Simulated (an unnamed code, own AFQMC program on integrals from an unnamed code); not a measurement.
**The gold atom (doublet): AFQMC on the coupled-cluster ladder, def2-SVP**

Aim: compute the gold atom (doublet) with auxiliary-field quantum Monte Carlo on the same integrals as coupled cluster, and set the energies side by side.

The runs use the unnamed code, Gaussian basis, and an in-house AFQMC program on its integrals; all values are calculated; def2-SVP, frozen cores.

To be run: PBE (unrestricted); r2SCAN (unrestricted); PBE0 (unrestricted); B3LYP (unrestricted); wB97M-V (unrestricted); B2PLYP (unrestricted); CCSD(T) on UHF; CCSDT(Q) on UHF; CCSDTQ on UHF; Phaseless AFQMC, CISD trial on UHF; Phaseless AFQMC, single-determinant trial on UHF; Free-projection AFQMC, CISD trial on UHF.

### Step 1. The atom

A free atom, in its lowest state of this spin that the program finds. No spin-orbit coupling is included. Elements past krypton take def2 core potentials.

1 atom, charge 0, spin multiplicity 2.

### Step 2. PBE (unrestricted)

in.yaml reads:

```yaml
crystal:
  periodic: [false, false, false]
  atoms:
    - {symbol: Au, position_ang: [0.000000, 0.000000, 0.000000]}
basis:
  gaussian: {orbitals: def2-SVP}
magnetization: {spin_polarized: true, initial_magnetization: 1}
hamiltonian: {xc: {name: PBE}}
output: {orbitals: {seedname: orbitals}}
```

On the command line:

```console
$ dft run in.yaml --threads 1 --pin off --events-out ev --progress --plain --max-ram 8192MiB --backend cpu
```

Log:

```text
Functional definition: PBE
  name "PBE"
  cite "Perdew, Burke & Ernzerhof, Phys. Rev. Lett. 77, 3865 (1996) doi:10.1103/PhysRevLett.77.3865"
  parent pbe
  parameter kappa = 0.804
  parameter beta = 0.06672455060314922
  exchange = pbe_x(kappa = kappa, mu = beta*pi^2/3)
  correlation = pbe_c(beta = beta)
305 factors; their error is unknown
mean field evaluation 1: about -3692.8232 eV, gradient 1.3e1 eV
mean field evaluation 2: about -3686.4914 eV, gradient 3.6e1 eV
mean field evaluation 4: about -3693.6779 eV, gradient 5.7e-1 eV
mean field evaluation 8: about -3693.6751 eV, gradient 1.5e-4 eV
mean field evaluation 16: about -3693.5933 eV, gradient 4.2e0 eV
mean field -3693.67511153 eV, -135.7400566858 hartree, gradient 2.0e-5 eV, S^2 0.751182; 1 other end points of the search recorded, 0 dependent functions left out
reference -3693.67514610 eV, -135.7400579564 hartree; 10, 9 occupied and 22, 23 virtual orbitals, 305 factors
Total energy: -3693.67514610 eV, -135.7400579564 hartree
```

It took 1 s on 1 thread of AMD EPYC 7R13 (Zen 3), shared host.

From the report: ⟨S²⟩ of the determinant 0.751 (pure doublet: 0.75).

### Step 3. r2SCAN (unrestricted)

in.yaml, as its differences from that of step 2:

```diff
@@ -7,3 +7,2 @@
 magnetization: {spin_polarized: true, initial_magnetization: 1}
-hamiltonian: {xc: {name: PBE}}
-output: {orbitals: {seedname: orbitals}}
+hamiltonian: {xc: {name: r2SCAN}}
```

Launched as before.

Log:

```text
Functional definition: r2SCAN
  name "r2SCAN"
  cite "Furness, Kaplan, Ning, Perdew & Sun, J. Phys. Chem. Lett. 11, 8208 (2020) doi:10.1021/acs.jpclett.0c02405"
  cite "Furness, Kaplan, Ning, Perdew & Sun, J. Phys. Chem. Lett. 11, 9248 (2020) doi:10.1021/acs.jpclett.0c03077"
  parent r2scan
  parameter k0 = 0.174
  parameter k1 = 0.065
  parameter a1 = 4.9479
  exchange = r2scan_x(k0 = k0, k1 = k1, a1 = a1)
  correlation = r2scan_c
305 factors; their error is unknown
mean field evaluation 1: about -3693.1488 eV, gradient 1.4e1 eV
mean field evaluation 2: about -3692.4189 eV, gradient 2.0e1 eV
mean field evaluation 4: about -3694.0516 eV, gradient 3.6e-2 eV
mean field evaluation 8: about -3694.0467 eV, gradient 4.3e-4 eV
mean field evaluation 16: about -3694.0460 eV, gradient 1.2e-1 eV
mean field -3694.04670988 eV, -135.7537126735 hartree, gradient 3.4e-5 eV, S^2 0.753110; 3 other end points of the search recorded, 0 dependent functions left out
reference -3694.04672480 eV, -135.7537132216 hartree; 10, 9 occupied and 22, 23 virtual orbitals, 305 factors
Total energy: -3694.04672480 eV, -135.7537132216 hartree
```

Run time: 1.8 s. Hardware: 1 thread of AMD EPYC 7R13 (Zen 3), shared host.

From the report: ⟨S²⟩ of the determinant 0.753 (pure doublet: 0.75).

### Step 4. PBE0 (unrestricted)

in.yaml, as its differences from that of step 3:

```diff
@@ -7,2 +7,3 @@
 magnetization: {spin_polarized: true, initial_magnetization: 1}
-hamiltonian: {xc: {name: r2SCAN}}
+hamiltonian: {xc: {name: PBE0}}
+output: {orbitals: {seedname: orbitals}}
```

The command is unchanged.

Log:

```text
Functional definition: PBE0
  name "PBE0"
  cite "Adamo & Barone, J. Chem. Phys. 110, 6158 (1999) doi:10.1063/1.478522"
  cite "Perdew, Burke & Ernzerhof, Phys. Rev. Lett. 77, 3865 (1996) doi:10.1103/PhysRevLett.77.3865"
  parent pbe
  parameter a = 0.25
  parameter kappa = 0.804
  parameter beta = 0.06672455060314922
  exchange = (1 - a)*pbe_x(kappa = kappa, mu = beta*pi^2/3) + a*exact_x
  correlation = pbe_c(beta = beta)
214 factors; integrals over basis functions are off by at most 1.9e-4 eV
mean field evaluation 1: about -3691.6201 eV, gradient 1.4e1 eV
mean field evaluation 2: about -3691.3117 eV, gradient 1.7e1 eV
mean field evaluation 4: about -3692.4923 eV, gradient 3.8e-1 eV
mean field evaluation 8: about -3692.4968 eV, gradient 5.0e-3 eV
mean field -3692.49681394 eV, -135.6967550482 hartree, gradient 2.3e-5 eV, S^2 0.751351; 0 other end points of the search recorded, 0 dependent functions left out
reference -3692.49683952 eV, -135.6967559879 hartree; 10, 9 occupied and 22, 23 virtual orbitals, 214 factors
Total energy: -3692.49683952 eV, -135.6967559879 hartree
```

Wall time 1 s (1 thread of AMD EPYC 7R13 (Zen 3), shared host).

From the report: ⟨S²⟩ of the determinant 0.751 (pure doublet: 0.75).

### Step 5. B3LYP (unrestricted)

in.yaml, as its differences from that of step 4:

```diff
@@ -7,3 +7,2 @@
 magnetization: {spin_polarized: true, initial_magnetization: 1}
-hamiltonian: {xc: {name: PBE0}}
-output: {orbitals: {seedname: orbitals}}
+hamiltonian: {xc: {name: B3LYP}}
```

Launched as before.

Log, shortened:

```text
Functional definition: B3LYP
  name "B3LYP"
  cite "Stephens, Devlin, Chabalowski & Frisch, J. Phys. Chem. 98, 11623 (1994) doi:10.1021/j100096a001"
  cite "Becke, Phys. Rev. A 38, 3098 (1988) doi:10.1103/PhysRevA.38.3098"
  cite "Lee, Yang & Parr, Phys. Rev. B 37, 785 (1988) doi:10.1103/PhysRevB.37.785"
  cite "Vosko, Wilk & Nusair, Can. J. Phys. 58, 1200 (1980) doi:10.1139/p80-159"
[...]
214 factors; integrals over basis functions are off by at most 1.9e-4 eV
[...]
mean field -3694.08295593 eV, -135.7550446909 hartree, gradient 8.2e-5 eV, S^2 0.750684; 0 other end points of the search recorded, 0 dependent functions left out
reference -3694.08311304 eV, -135.7550504647 hartree; 10, 9 occupied and 22, 23 virtual orbitals, 214 factors
Total energy: -3694.08311304 eV, -135.7550504647 hartree
```

It took 0.99 s on 1 thread of AMD EPYC 7R13 (Zen 3), shared host.

From the report: ⟨S²⟩ of the determinant 0.751 (pure doublet: 0.75).

### Step 6. wB97M-V (unrestricted)

in.yaml, as its differences from that of step 5:

```diff
@@ -7,2 +7,3 @@
 magnetization: {spin_polarized: true, initial_magnetization: 1}
-hamiltonian: {xc: {name: B3LYP}}
+hamiltonian: {xc: {name: wB97M-V}}
+output: {orbitals: {seedname: orbitals}}
```

The command is unchanged.

Log, shortened:

```text
Functional definition: wB97M-V
  name "wB97M-V"
  cite "Mardirossian & Head-Gordon, J. Chem. Phys. 144, 214110 (2016) doi:10.1063/1.4952647"
  cite "Becke, J. Chem. Phys. 107, 8554 (1997) doi:10.1063/1.475007"
  cite "Vydrov & Van Voorhis, J. Chem. Phys. 133, 244103 (2010) doi:10.1063/1.3521275"
  # Of w^i u^j: cxij and so on, Table III.
[...]
  gx(w, u) = 1 - cx + cx01*u + cx10*w
  gss(w, u) = css00 + css04*u^4 + css10*w + css20*w^2 + css43*w^4*u^3
  gos(w, u) = cos00 + cos10*w + (cos20 + cos21*u)*w^2 + (cos60 + cos61*u)*w^6
[...]
      + integral(e_c_pw_mod_opposite_spin*gos(b97_w_opposite, b97_u_opposite)) + vv10(b, c)
214 factors; integrals over basis functions are off by at most 1.9e-4 eV
59 factors; integrals over basis functions are off by at most 4.1e-4 eV
[...]
mean field -3690.19703740 eV, -135.6122398190 hartree, gradient 8.2e-5 eV, S^2 0.750124; 0 other end points of the search recorded, 0 dependent functions left out
reference -3690.19706751 eV, -135.6122409254 hartree; 10, 9 occupied and 22, 23 virtual orbitals, 214 factors
Total energy: -3690.19706751 eV, -135.6122409254 hartree
```

Run time: 4.2 s. Hardware: 1 thread of AMD EPYC 7R13 (Zen 3), shared host.

From the report: ⟨S²⟩ of the determinant 0.750 (pure doublet: 0.75).

### Step 7. B2PLYP (unrestricted)

in.yaml, as its differences from that of step 6:

```diff
@@ -7,3 +7,3 @@
 magnetization: {spin_polarized: true, initial_magnetization: 1}
-hamiltonian: {xc: {name: wB97M-V}}
-output: {orbitals: {seedname: orbitals}}
+hamiltonian: {xc: {name: B2PLYP}}
+correlation: {electrons: outside_noble_gas}
```

The command is unchanged.

Log, shortened:

```text
Functional definition: B2PLYP
  name "B2PLYP"
  cite "Grimme, J. Chem. Phys. 124, 034108 (2006) doi:10.1063/1.2148954"
  cite "Becke, Phys. Rev. A 38, 3098 (1988) doi:10.1103/PhysRevA.38.3098"
  cite "Lee, Yang & Parr, Phys. Rev. B 37, 785 (1988) doi:10.1103/PhysRevB.37.785"
[...]
214 factors; integrals over basis functions are off by at most 1.9e-4 eV
[...]
mean field -3683.92201636 eV, -135.3816370493 hartree, gradient 1.2e-6 eV, S^2 0.751076; 0 other end points of the search recorded, 0 dependent functions left out
4 core orbitals not correlated: weight in the atoms' cores, before any rotation towards them, 1.000 or more for the frozen orbitals, at most 0.000 for the correlated occupied ones
reference -3683.92211156 eV, -135.3816405476 hartree; 6, 5 occupied and 22, 23 virtual orbitals, 214 factors
second order -8.12147158 eV of doubles, -0.00000000 eV of singles
Total energy: -3686.11490888 eV, -135.4622243630 hartree
```

It took 1.3 s on 1 thread of AMD EPYC 7R13 (Zen 3), shared host.

From the report: ⟨S²⟩ of the determinant 0.751 (pure doublet: 0.75).

### Step 8. CCSD(T) on UHF

in.yaml reads:

```yaml
crystal:
  periodic: [false, false, false]
  atoms:
    - {symbol: Au, position_ang: [0.000000, 0.000000, 0.000000]}
basis:
  gaussian: {orbitals: def2-SVP}
magnetization: {spin_polarized: true, initial_magnetization: 1}
correlation: {method: ccsd_t, electrons: outside_noble_gas, hamiltonian_folder: ham}
```

On the command line:

```console
$ dft run in.yaml --threads 1 --pin off --events-out ev --progress --plain --max-ram 24576MiB --backend cuda --devices 0, --max-vram 18GiB
```

Log, shortened:

```text
Functional definition: HF
  name "HF"
  cite "Fock, Z. Phys. 61, 126 (1930) doi:10.1007/BF01340294"
  parent pbe
[...]
214 factors; integrals over basis functions are off by at most 1.9e-4 eV
[...]
mean field -3667.69112524 eV, -134.7851628021 hartree, gradient 6.5e-6 eV, S^2 0.752635; 3 other end points of the search recorded, 0 dependent functions left out
determinant -3667.69112524 eV, -134.7851628021 hartree, with singles and doubles -3674.21809628 eV, -135.0250245638 hartree
determinant -3665.85234504 eV, -134.7175888763 hartree, with singles and doubles -3672.34158529 eV, -134.9560640567 hartree
4 core orbitals not correlated: weight in the atoms' cores, before any rotation towards them, 1.000 or more for the frozen orbitals, at most 0.000 for the correlated occupied ones
reference -3667.69112524 eV, -134.7851628021 hartree; 6, 5 occupied and 22, 23 virtual orbitals, 214 factors
second order -6.85030760 eV of doubles, -0.00000000 eV of singles
cycle   1  -6.52694748 eV  change    2.4e-5 eV  update   2.2e-5
cycle   2  -6.52695639 eV  change   -8.9e-6 eV  update   8.1e-6
perturbative correction -0.10440396 eV, -0.0038367747 hartree
Total energy: -3674.32248559 eV, -135.0288608002 hartree
```

Wall time 16 s (1 × NVIDIA H100 80GB HBM3 with 1 thread of AMD EPYC 7R13 (Zen 3), shared host).

From the report: ⟨S²⟩ of the determinant 0.753 (pure doublet: 0.75); correlation -6.6314 eV; T1 0.014; largest double amplitude 0.03.

This run also writes the integrals to the folder ham.

(Part 1 of 2 ends here.)
